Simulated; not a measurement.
# AlRh: energies, forces and stress near the listed structure

How do energy, forces, pressure and gap of AlRh change under random distortions, swapped elements, distortions that keep the symmetry, other functionals? Each case is one self-consistent run.

Method: DFT PBE, scalar-relativistic, plane waves, PAW.

## (1) Starting point

It takes space group Pm-3m (No. 221, cubic). Conventional cell: a = 2.977 Å, b = 2.977 Å, c = 2.977 Å, α = 90.00°, β = 90.00°, γ = 90.00°. Al (site symmetry m-3m) has 8 Rh at 2.58 Å as nearest neighbours. Around Rh (site symmetry m-3m) lie 8 Al at 2.58 Å.

Coordinates:

```cif
data_structure
_symmetry_space_group_name_H-M 'Pm-3m'
_symmetry_Int_Tables_number 221
_cell_length_a 2.9773
_cell_length_b 2.9773
_cell_length_c 2.9773
_cell_angle_alpha 90.000
_cell_angle_beta 90.000
_cell_angle_gamma 90.000
_cell_volume 26.39
loop_
_atom_site_label
_atom_site_type_symbol
_atom_site_symmetry_multiplicity
_atom_site_Wyckoff_symbol
_atom_site_fract_x
_atom_site_fract_y
_atom_site_fract_z
_atom_site_occupancy
Al1 Al 1 a 0.00000 0.00000 0.00000 1
Rh1 Rh 1 b 0.50000 0.50000 0.50000 1
```

The structure comes from the Materials Project (structure only).

## (2) Reference: the cell as listed

input.yaml

```yaml
crystal:
  lattice:
    - [2.97732247, 0.0, 0.0]
    - [0.0, 2.97732247, 0.0]
    - [0.0, 0.0, 2.97732247]
  atoms:
    - { symbol: Al, position: [0.0, 0.0, 0.0] }
    - { symbol: Rh, position: [0.5, 0.5, 0.5] }
basis:
  ecutwfc: 420
kpoints:
  mp_grid: { grid: [14, 14, 14] }
hamiltonian:
  xc: pbe
scf:
  occupations: { method: gaussian, width: 0.1 }
output:
  forces: true
  stress: true
  eigenvalues: true
  populations: true
```

What it wrote, shortened:

```text
Warning: RAYON_NUM_THREADS=1 ignored (pool sized by the plan → 1); use --threads N
[...]
Pseudopotentials: kind: paw
Pseudopotential: Al, paw, valence charge 3, recommended cutoff 420 eV (normal), Al.paw
Pseudopotential: Rh, paw, valence charge 17, recommended cutoff 420 eV (normal), Rh.paw
Functional definition: PBE
[...]
Crystal: 2 atoms, lattice volume = 26.392 Å³
Basis set: ecut = 420 eV, 485 PW (Γ), exchange–correlation on 40×40×40 points (8 copies of the dense FFT grid, shifted against one another)
Bands: 14, of which v1, the nominal top of the filled ones, is band 10 counted from 1 (9 counted from 0)
Symmetry: 48 space group operations
Space group: Pm-3m (ITA 221), of the structure as read, at distance tolerance 3.0e-5 Å
k-points: 120 of 2744
[...]
SCF iter   1: F=—  HF=-6942.535161 eV  |F-HF|=—  |Δ(HF+E_count)|=         —  Δρ=2.11e-3  dr2=7.20e-4  ethr=1.77e-3  ⟨swp⟩=4.8  Hψ=8189  notcnv=0
[...]
SCF iter   6: F=-6942.535750 eV  HF=-6942.535750 eV  |F-HF|=4.55e-12  |Δ(HF+E_count)|=  3.55e-11  Δρ=1.76e-7  dr2=7.93e-12  ethr=2.28e-12  ⟨swp⟩=1.2  Hψ=5139  notcnv=0
[...]
SCF converged after 6 iterations
Free energy (F): -6942.535750 eV
[...]
E sigma→0 (E₀):  -6942.535059 eV
Entropy (-TS):   -0.001382 eV (-0.691 meV/atom)
Fermi energy:    17.129352 eV
[...]
--- Forces (eV/Å), atoms counted from 1 ---
  atom   1  Al    -0.00000000    -0.00000000     0.00000000
  atom   2  Rh     0.00000000    -0.00000000    -0.00000000
[...]
--- Stress (GPa, compression-positive) ---
        4.878336       0.000000       0.000000
        0.000000       4.878336       0.000000
        0.000000       0.000000       4.878336
  P = ⅓ Tr σ = 4.8783 GPa (48.783 kbar)
--- Band table (eV; the first three rows and the last of 120) ---
  k-point 0: bands = ["-61.7404", "-29.6088", "-29.6088", "-29.6088", "6.2733", "12.1445", "12.1445", "15.3976", "15.3976", "15.3976", "22.1740", "22.1740", "22.1740", "26.6390"]
[...]
--- Löwdin populations: 2 sites ---
  site symbol       q [e]
     0     Al      2.9562
     1     Rh     16.9228
  spilling = 0.006048 (of n_electrons = 20.000000)
```

Run time: 2.3 s. Hardware: 1 thread of an Arm CPU, shared host; peak memory 0.31 GiB.

By site:

| atom | Löwdin electrons |
| --- | --- |
| Al1 | 2.96 |
| Rh2 | 16.92 |

## (3) A distortion that keeps the symmetry

What differs from the listed cell: strain xx, yy, zz, yz, xz, xy = +3.9, +3.9, +3.9, +0.0, +0.0, +0.0 %.

Edit input.yaml of step 2 so:

```diff
@@ -2,5 +2,5 @@
   lattice:
-    - [2.97732247, 0.0, 0.0]
-    - [0.0, 2.97732247, 0.0]
-    - [0.0, 0.0, 2.97732247]
+    - [3.0941228305, 0.0, 0.0]
+    - [0.0, 3.0941228305, 0.0]
+    - [0.0, 0.0, 3.0941228305]
   atoms:
```

What it wrote, shortened:

```text
Warning: RAYON_NUM_THREADS=1 ignored (pool sized by the plan → 1); use --threads N
[...]
[... 4 set-up lines as earlier in the session ...]
[...]
Crystal: 2 atoms, lattice volume = 29.622 Å³
Basis set: ecut = 420 eV, 587 PW (Γ), exchange–correlation on 48×48×48 points (8 copies of the dense FFT grid, shifted against one another)
Bands: 14, of which v1, the nominal top of the filled ones, is band 10 counted from 1 (9 counted from 0)
[... 1 set-up line as earlier in the session ...]
Space group: Pm-3m (ITA 221), of the structure as read, at distance tolerance 3.1e-5 Å
k-points: 120 of 2744
[...]
SCF iter   1: F=—  HF=-6942.416369 eV  |F-HF|=—  |Δ(HF+E_count)|=         —  Δρ=1.86e-3  dr2=4.40e-4  ethr=1.77e-3  ⟨swp⟩=4.8  Hψ=8094  notcnv=0
[...]
SCF converged after 6 iterations
Free energy (F): -6942.416999 eV
[...]
E sigma→0 (E₀):  -6942.415681 eV
Entropy (-TS):   -0.002637 eV (-1.318 meV/atom)
Fermi energy:    14.803797 eV
[...]
--- Forces (eV/Å), atoms counted from 1 ---
  atom   1  Al    -0.00000000    -0.00000000     0.00000000
  atom   2  Rh     0.00000000     0.00000000     0.00000000
[...]
--- Stress (GPa, compression-positive) ---
      -14.505075       0.000000       0.000000
       -0.000000     -14.505075       0.000000
        0.000000       0.000000     -14.505075
  P = ⅓ Tr σ = -14.5051 GPa (-145.051 kbar)
--- Band table (eV; the first three rows and the last of 120) ---
  k-point 0: bands = ["-63.7467", "-31.6190", "-31.6190", "-31.6190", "4.8199", "10.6113", "10.6113", "13.3165", "13.3165", "13.3165", "19.5017", "19.5017", "19.5017", "23.8607"]
[...]
--- Löwdin populations: 2 sites ---
  site symbol       q [e]
     0     Al      2.9768
     1     Rh     16.9095
  spilling = 0.005687 (of n_electrons = 20.000000)
```

It took 2.8 s on 1 thread of an Arm CPU, shared host; peak memory 0.31 GiB.

By site:

| atom | Löwdin electrons |
| --- | --- |
| Al1 | 2.98 |
| Rh2 | 16.91 |

## (4) One element swapped: Al → B, probe on a coarse mesh

Against the listed cell: B takes all sites of Al, and lengths are scaled by 0.916 as a first guess of the size; strain xx, yy, zz, yz, xz, xy = +0.5, +0.5, +0.5, +0.0, +0.0, +0.0 %.

input.yaml

```yaml
crystal:
  lattice:
    - [2.7394712193, 0.0, 0.0]
    - [0.0, 2.7394712193, 0.0]
    - [0.0, 0.0, 2.7394712193]
  atoms:
    - { symbol: B, position: [0.0, 0.0, 0.0] }
    - { symbol: Rh, position: [0.5, 0.5, 0.5] }
basis:
  ecutwfc: 420
kpoints:
  mp_grid: { grid: [6, 6, 6] }
hamiltonian:
  xc: pbe
scf:
  occupations: { method: gaussian, width: 0.1 }
output:
  forces: true
  stress: true
  eigenvalues: true
```

What it wrote, shortened:

```text
Warning: RAYON_NUM_THREADS=1 ignored (pool sized by the plan → 1); use --threads N
[...]
[... 1 set-up line as earlier in the session ...]
Pseudopotential: B, paw, valence charge 3, recommended cutoff 420 eV (normal), B.paw
[... 2 set-up lines as earlier in the session ...]
[...]
Crystal: 2 atoms, lattice volume = 20.559 Å³
Basis set: ecut = 420 eV, 389 PW (Γ), exchange–correlation on 40×40×40 points (8 copies of the dense FFT grid, shifted against one another)
Bands: 14, of which v1, the nominal top of the filled ones, is band 10 counted from 1 (9 counted from 0)
[... 1 set-up line as earlier in the session ...]
Space group: Pm-3m (ITA 221), of the structure as read, at distance tolerance 2.7e-5 Å
k-points: 20 of 216
[...]
SCF iter   1: F=—  HF=-6558.763626 eV  |F-HF|=—  |Δ(HF+E_count)|=         —  Δρ=5.51e-3  dr2=3.06e-3  ethr=1.77e-3  ⟨swp⟩=4.4  Hψ=1306  notcnv=0
[...]
SCF iter   6: F=-6558.764407 eV  HF=-6558.764407 eV  |F-HF|=3.71e-9  |Δ(HF+E_count)|=   4.03e-8  Δρ=4.75e-6  dr2=4.60e-9  ethr=5.00e-10  ⟨swp⟩=3.9  Hψ=833  notcnv=0
[...]
SCF converged after 6 iterations
Free energy (F): -6558.764407 eV
[...]
E sigma→0 (E₀):  -6558.762003 eV
Entropy (-TS):   -0.004809 eV (-2.405 meV/atom)
Fermi energy:    19.411910 eV
[...]
--- Forces (eV/Å), atoms counted from 1 ---
  atom   1  B     -0.00000000     0.00000000     0.00000000
  atom   2  Rh     0.00000000    -0.00000000    -0.00000000
[...]
--- Stress (GPa, compression-positive) ---
      -10.155314       0.000000       0.000000
        0.000000     -10.155314       0.000000
        0.000000      -0.000000     -10.155314
  P = ⅓ Tr σ = -10.1553 GPa (-101.553 kbar)
--- Band table (eV; the first three rows and the last of 20) ---
  k-point 0: bands = ["-60.0684", "-27.8037", "-27.8037", "-27.8037", "6.9369", "13.6959", "13.6959", "18.0105", "18.0105", "18.0105", "21.6725", "21.6725", "21.6725", "31.5827"]
[...]
```

Run time: 0.52 s. Hardware: 1 thread of an Arm CPU, shared host; peak memory 0.25 GiB.

## (5) Substitution of an element: Al → B

Edit input.yaml of step 4 so:

```diff
@@ -11,3 +11,3 @@
 kpoints:
-  mp_grid: { grid: [6, 6, 6] }
+  mp_grid: { grid: [16, 16, 16] }
 hamiltonian:
@@ -20 +20,2 @@
   eigenvalues: true
+  populations: true
```

What it wrote, shortened:

```text
Warning: RAYON_NUM_THREADS=1 ignored (pool sized by the plan → 1); use --threads N
[...]
[... 4 set-up lines as earlier in the session ...]
[...]
Crystal: 2 atoms, lattice volume = 20.559 Å³
Basis set: ecut = 420 eV, 389 PW (Γ), exchange–correlation on 40×40×40 points (8 copies of the dense FFT grid, shifted against one another)
Bands: 14, of which v1, the nominal top of the filled ones, is band 10 counted from 1 (9 counted from 0)
[... 2 set-up lines as earlier in the session ...]
k-points: 165 of 4096
[...]
SCF iter   1: F=—  HF=-6558.752510 eV  |F-HF|=—  |Δ(HF+E_count)|=         —  Δρ=5.52e-3  dr2=5.69e-3  ethr=1.77e-3  ⟨swp⟩=4.2  Hψ=10708  notcnv=0
[...]
SCF converged after 6 iterations
Free energy (F): -6558.752871 eV
[...]
E sigma→0 (E₀):  -6558.751467 eV
Entropy (-TS):   -0.002808 eV (-1.404 meV/atom)
Fermi energy:    19.531132 eV
[...]
--- Forces (eV/Å), atoms counted from 1 ---
  atom   1  B     -0.00000000     0.00000000     0.00000000
  atom   2  Rh     0.00000000    -0.00000000    -0.00000000
[...]
--- Stress (GPa, compression-positive) ---
      -10.257177       0.000000       0.000000
        0.000000     -10.257177       0.000000
        0.000000       0.000000     -10.257177
  P = ⅓ Tr σ = -10.2572 GPa (-102.572 kbar)
--- Band table (eV; the first three rows and the last of 165) ---
  k-point 0: bands = ["-59.9932", "-27.7327", "-27.7327", "-27.7327", "6.9223", "13.7444", "13.7444", "18.0631", "18.0631", "18.0631", "21.6376", "21.6376", "21.6376", "31.5720"]
[...]
--- Löwdin populations: 2 sites ---
  site symbol       q [e]
     0      B      3.4416
     1     Rh     16.4917
  spilling = 0.003335 (of n_electrons = 20.000000)
```

It took 2.7 s on 1 thread of an Arm CPU, shared host; peak memory 0.32 GiB.

By site:

| atom | Löwdin electrons |
| --- | --- |
| B1 | 3.44 |
| Rh2 | 16.49 |

## (6) Functional and cell changed: r2SCAN

The change: strain xx, yy, zz, yz, xz, xy = -1.5, -1.5, -1.5, +0.0, +0.0, +0.0 %.

input.yaml

```yaml
crystal:
  lattice:
    - [2.9323649007, 0.0, 0.0]
    - [0.0, 2.9323649007, 0.0]
    - [0.0, 0.0, 2.9323649007]
  atoms:
    - { symbol: Al, position: [0.0, 0.0, 0.0] }
    - { symbol: Rh, position: [0.5, 0.5, 0.5] }
basis:
  ecutwfc: 500
kpoints:
  mp_grid: { grid: [14, 14, 14] }
hamiltonian:
  xc: r2scan
scf:
  occupations: { method: gaussian, width: 0.1 }
output:
  forces: true
  stress: true
  eigenvalues: true
```

What it wrote, shortened:

```text
Warning: RAYON_NUM_THREADS=1 ignored (pool sized by the plan → 1); use --threads N
[...]
[... 1 set-up line as earlier in the session ...]
Pseudopotential: Al, paw, valence charge 3, recommended cutoff 500 eV (meta_gga), Al.paw
Pseudopotential: Rh, paw, valence charge 17, recommended cutoff 500 eV (meta_gga), Rh.paw
Functional definition: r2SCAN
[...]
Crystal: 2 atoms, lattice volume = 25.215 Å³
Basis set: ecut = 500 eV, 619 PW (Γ), exchange–correlation on 96×96×96 points (64 copies of the dense FFT grid, shifted against one another)
Bands: 14, of which v1, the nominal top of the filled ones, is band 10 counted from 1 (9 counted from 0)
[... 1 set-up line as earlier in the session ...]
Space group: Pm-3m (ITA 221), of the structure as read, at distance tolerance 2.9e-5 Å
k-points: 120 of 2744
[...]
SCF iter   1: F=—  HF=-6957.959503 eV  |F-HF|=—  |Δ(HF+E_count)|=         —  Δρ=7.74e-3  dr2=9.54e-3  dr2_τ=2.79e-2  ethr=1.77e-3  ⟨swp⟩=5.1  Hψ=8575  notcnv=0
[...]
SCF iter   6: F=-6957.981362 eV  HF=-6957.981362 eV  |F-HF|=1.14e-8  |Δ(HF+E_count)|=   1.19e-6  Δρ=1.74e-5  dr2=3.84e-8  dr2_τ=3.96e-9  ethr=5.00e-10  ⟨swp⟩=3.7  Hψ=7631  notcnv=0
[...]
SCF converged after 6 iterations
Free energy (F): -6957.981362 eV
[...]
E sigma→0 (E₀):  -6957.980907 eV
Entropy (-TS):   -0.000912 eV (-0.456 meV/atom)
Fermi energy:    18.060071 eV
[...]
--- Forces (eV/Å), atoms counted from 1 ---
  atom   1  Al    -0.00000000     0.00000000     0.00000000
  atom   2  Rh     0.00000000    -0.00000000     0.00000000
[...]
--- Stress (GPa, compression-positive) ---
       10.866791       0.000000       0.000000
        0.000000      10.866791       0.000000
        0.000000       0.000000      10.866791
  P = ⅓ Tr σ = 10.8668 GPa (108.668 kbar)
--- Band table (eV; the first three rows and the last of 120) ---
  k-point 0: bands = ["-63.3096", "-30.3647", "-30.3647", "-30.3647", "6.2496", "12.4635", "12.4635", "16.0488", "16.0488", "16.0488", "23.6059", "23.6059", "23.6059", "28.1440"]
[...]
```

Run time: 5.1 s. Hardware: 1 thread of an Arm CPU, shared host; peak memory 0.38 GiB.

## (7) A distortion that keeps the symmetry

What differs from the listed cell: strain xx, yy, zz, yz, xz, xy = -1.4, -1.4, -1.4, +0.0, +0.0, +0.0 %.

input.yaml

```yaml
crystal:
  lattice:
    - [2.9359674609, 0.0, 0.0]
    - [0.0, 2.9359674609, 0.0]
    - [0.0, 0.0, 2.9359674609]
  atoms:
    - { symbol: Al, position: [0.0, 0.0, 0.0] }
    - { symbol: Rh, position: [0.5, 0.5, 0.5] }
basis:
  ecutwfc: 420
kpoints:
  mp_grid: { grid: [14, 14, 14] }
hamiltonian:
  xc: pbe
scf:
  occupations: { method: gaussian, width: 0.1 }
output:
  forces: true
  stress: true
  eigenvalues: true
```

What it wrote, shortened:

```text
Warning: RAYON_NUM_THREADS=1 ignored (pool sized by the plan → 1); use --threads N
[...]
[... 4 set-up lines as earlier in the session ...]
[...]
Crystal: 2 atoms, lattice volume = 25.308 Å³
Basis set: ecut = 420 eV, 485 PW (Γ), exchange–correlation on 40×40×40 points (8 copies of the dense FFT grid, shifted against one another)
Bands: 14, of which v1, the nominal top of the filled ones, is band 10 counted from 1 (9 counted from 0)
[... 2 set-up lines as earlier in the session ...]
k-points: 120 of 2744
[...]
SCF iter   1: F=—  HF=-6942.469544 eV  |F-HF|=—  |Δ(HF+E_count)|=         —  Δρ=2.19e-3  dr2=8.05e-4  ethr=1.77e-3  ⟨swp⟩=4.8  Hψ=8175  notcnv=0
[...]
SCF iter   6: F=-6942.470120 eV  HF=-6942.470120 eV  |F-HF|=7.28e-12  |Δ(HF+E_count)|=  8.73e-11  Δρ=3.76e-7  dr2=1.75e-11  ethr=2.36e-12  ⟨swp⟩=1.3  Hψ=5269  notcnv=0
[...]
SCF converged after 6 iterations
Free energy (F): -6942.470120 eV
[...]
E sigma→0 (E₀):  -6942.469564 eV
Entropy (-TS):   -0.001114 eV (-0.557 meV/atom)
Fermi energy:    18.048425 eV
[...]
--- Forces (eV/Å), atoms counted from 1 ---
  atom   1  Al    -0.00000000    -0.00000000    -0.00000000
  atom   2  Rh     0.00000000    -0.00000000    -0.00000000
[...]
--- Stress (GPa, compression-positive) ---
       14.884758       0.000000       0.000000
        0.000000      14.884758       0.000000
       -0.000000       0.000000      14.884758
  P = ⅓ Tr σ = 14.8848 GPa (148.848 kbar)
--- Band table (eV; the first three rows and the last of 120) ---
  k-point 0: bands = ["-60.9536", "-28.8200", "-28.8200", "-28.8200", "6.8524", "12.7381", "12.7381", "16.2135", "16.2135", "16.2135", "23.2179", "23.2179", "23.2179", "27.7173"]
[...]
```

It took 1.8 s on 1 thread of an Arm CPU, shared host; peak memory 0.31 GiB.

## (8) Another functional, on a distorted cell: LDA

The change: strain xx, yy, zz, yz, xz, xy = -0.6, -0.6, -0.6, +0.0, +0.0, +0.0 %.

Edit input.yaml of step 7 so:

```diff
@@ -2,5 +2,5 @@
   lattice:
-    - [2.9359674609, 0.0, 0.0]
-    - [0.0, 2.9359674609, 0.0]
-    - [0.0, 0.0, 2.9359674609]
+    - [2.9608281035, 0.0, 0.0]
+    - [0.0, 2.9608281035, 0.0]
+    - [0.0, 0.0, 2.9608281035]
   atoms:
@@ -13,3 +13,3 @@
 hamiltonian:
-  xc: pbe
+  xc: lda
 scf:
@@ -20 +20,2 @@
   eigenvalues: true
+  populations: true
```

What it wrote, shortened:

```text
Warning: RAYON_NUM_THREADS=1 ignored (pool sized by the plan → 1); use --threads N
[...]
[... 3 set-up lines as earlier in the session ...]
Functional definition: SPW92
[...]
Crystal: 2 atoms, lattice volume = 25.956 Å³
Basis set: ecut = 420 eV, 485 PW (Γ)
Bands: 14, of which v1, the nominal top of the filled ones, is band 10 counted from 1 (9 counted from 0)
[... 2 set-up lines as earlier in the session ...]
k-points: 120 of 2744
[...]
SCF iter   1: F=—  HF=-6793.754172 eV  |F-HF|=—  |Δ(HF+E_count)|=         —  Δρ=8.63e-3  dr2=1.63e-2  ethr=1.77e-3  ⟨swp⟩=4.9  Hψ=8353  notcnv=0
[...]
SCF iter   6: F=-6793.751063 eV  HF=-6793.751063 eV  |F-HF|=4.18e-11  |Δ(HF+E_count)|=   2.38e-9  Δρ=1.11e-6  dr2=7.95e-11  ethr=5.33e-11  ⟨swp⟩=2.0  Hψ=5329  notcnv=0
[...]
SCF converged after 6 iterations
Free energy (F): -6793.751063 eV
[...]
E sigma→0 (E₀):  -6793.750401 eV
Entropy (-TS):   -0.001324 eV (-0.662 meV/atom)
Fermi energy:    17.181807 eV
[...]
--- Forces (eV/Å), atoms counted from 1 ---
  atom   1  Al    -0.00000000     0.00000000    -0.00000000
  atom   2  Rh     0.00000000    -0.00000000    -0.00000000
[...]
--- Stress (GPa, compression-positive) ---
       -2.765420      -0.000000       0.000000
        0.000000      -2.765420       0.000000
        0.000000       0.000000      -2.765420
  P = ⅓ Tr σ = -2.7654 GPa (-27.654 kbar)
--- Band table (eV; the first three rows and the last of 120) ---
  k-point 0: bands = ["-61.5675", "-29.4996", "-29.4996", "-29.4996", "6.1993", "12.0608", "12.0608", "15.4293", "15.4293", "15.4293", "22.2211", "22.2211", "22.2211", "26.8273"]
[...]
--- Löwdin populations: 2 sites ---
  site symbol       q [e]
     0     Al      2.9513
     1     Rh     16.9266
  spilling = 0.006108 (of n_electrons = 20.000000)
```

Run time: 2.4 s. Hardware: 1 thread of an Arm CPU, shared host; peak memory 0.31 GiB.

Site by site:

| atom | Löwdin electrons |
| --- | --- |
| Al1 | 2.95 |
| Rh2 | 16.93 |

## (9) All atoms moved at random

What differs from the listed cell: strain xx, yy, zz, yz, xz, xy = +2.3, +3.2, +2.1, +1.0, -0.8, -0.4 %; atoms moved by 0.10 Å root mean square, at most 0.10 Å.

input.yaml

```yaml
crystal:
  lattice:
    - [3.0453245152, -0.0122665686, -0.0226276508]
    - [-0.0122665686, 3.0727158819, 0.0297732247]
    - [-0.0226276508, 0.0297732247, 3.0399653348]
  atoms:
    - { symbol: Al, position: [0.0114297327, -0.0302486549, 0.0090819857] }
    - { symbol: Rh, position: [0.4885702673, 0.5302486549, 0.4909180143] }
basis:
  ecutwfc: 420
kpoints:
  mp_grid: { grid: [12, 12, 12] }
hamiltonian:
  xc: pbe
scf:
  occupations: { method: gaussian, width: 0.1 }
output:
  forces: true
  stress: true
  eigenvalues: true
```

What it wrote, shortened:

```text
Warning: RAYON_NUM_THREADS=1 ignored (pool sized by the plan → 1); use --threads N
[...]
[... 4 set-up lines as earlier in the session ...]
[...]
Crystal: 2 atoms, lattice volume = 28.442 Å³
Basis set: ecut = 420 eV, 551 PW (Γ), exchange–correlation on 48×48×48 points (8 copies of the dense FFT grid, shifted against one another)
Bands: 14, of which v1, the nominal top of the filled ones, is band 10 counted from 1 (9 counted from 0)
Symmetry: 1 space group operations
Space group: P1 (ITA 1), of the structure as read, at distance tolerance 3.1e-5 Å
k-points: 868 of 1728 (time reversal used)
[...]
SCF iter   1: F=—  HF=-6942.392373 eV  |F-HF|=—  |Δ(HF+E_count)|=         —  Δρ=1.81e-3  dr2=2.97e-4  ethr=1.77e-3  ⟨swp⟩=4.8  Hψ=58847  notcnv=0
[...]
SCF iter   6: F=-6942.393184 eV  HF=-6942.393184 eV  |F-HF|=5.21e-9  |Δ(HF+E_count)|=   5.04e-9  Δρ=5.99e-6  dr2=7.50e-9  ethr=2.54e-10  ⟨swp⟩=2.1  Hψ=38492  notcnv=0
[...]
SCF converged after 6 iterations
Free energy (F): -6942.393184 eV
[...]
E sigma→0 (E₀):  -6942.391366 eV
Entropy (-TS):   -0.003637 eV (-1.818 meV/atom)
Fermi energy:    15.601608 eV
[...]
--- Forces (eV/Å), atoms counted from 1 ---
  atom   1  Al    -0.36350403     0.91505649    -0.40793567
  atom   2  Rh     0.36353354    -0.91512749     0.40798585
[...]
--- Stress (GPa, compression-positive) ---
       -5.492970      -1.096944       1.920475
       -1.096944      -7.505554      -2.985365
        1.920475      -2.985365      -5.313882
  P = ⅓ Tr σ = -6.1041 GPa (-61.041 kbar)
--- Band table (eV; the first three rows and the last of 868) ---
  k-point 0: bands = ["-63.0683", "-30.9640", "-30.9424", "-30.9276", "5.3191", "11.0763", "11.1018", "13.8999", "13.9960", "14.0524", "20.3096", "20.5355", "20.5888", "24.8106"]
[...]
```

Wall time 26 s (1 thread of an Arm CPU, shared host); peak memory 0.64 GiB.

## (10) Results

| step | case | energy (meV/atom) | pressure (GPa) | largest force (eV/Å) | gap on the mesh (eV) |
| --- | --- | --- | --- | --- | --- |
|  | listed cell | 0 | 4.9 | 0.00 | 0.00 |
| 3 | a distortion that keeps the symmetry | +59.7 | -14.5 | 0.00 | 0.00 |
| 5 | substitution of an element: Al → B | n/a | -10.3 | 0.00 | 0.00 |
| 6 | functional and cell changed: r2SCAN | n/a | 10.9 | 0.00 | 0.00 |
| 7 | a distortion that keeps the symmetry | +32.7 | 14.9 | 0.00 | 0.00 |
| 8 | another functional, on a distorted cell: LDA | n/a | -2.8 | 0.00 | 0.00 |
| 9 | all atoms moved at random | +71.8* | -6.1 | 1.07 | 0.00 |

Energies are counted from the listed cell, with the smearing taken to zero; a star marks another k mesh, which blurs the difference by a few meV. Other atoms or functionals have another zero of energy (n/a). A gap of 0.00 means a metal on the mesh.

What this shows: At the listed geometry the pressure is 4.9 GPa and the largest force 0.00 eV/Å: not this functional's equilibrium. Every comparable distortion costs energy. The costliest is step 9, at 72 meV/atom. The distorted cells of the listed formula and level are metallic on the mesh. After the swap in step 5 the pressure is -10.3 GPa, so the guessed size was too large.
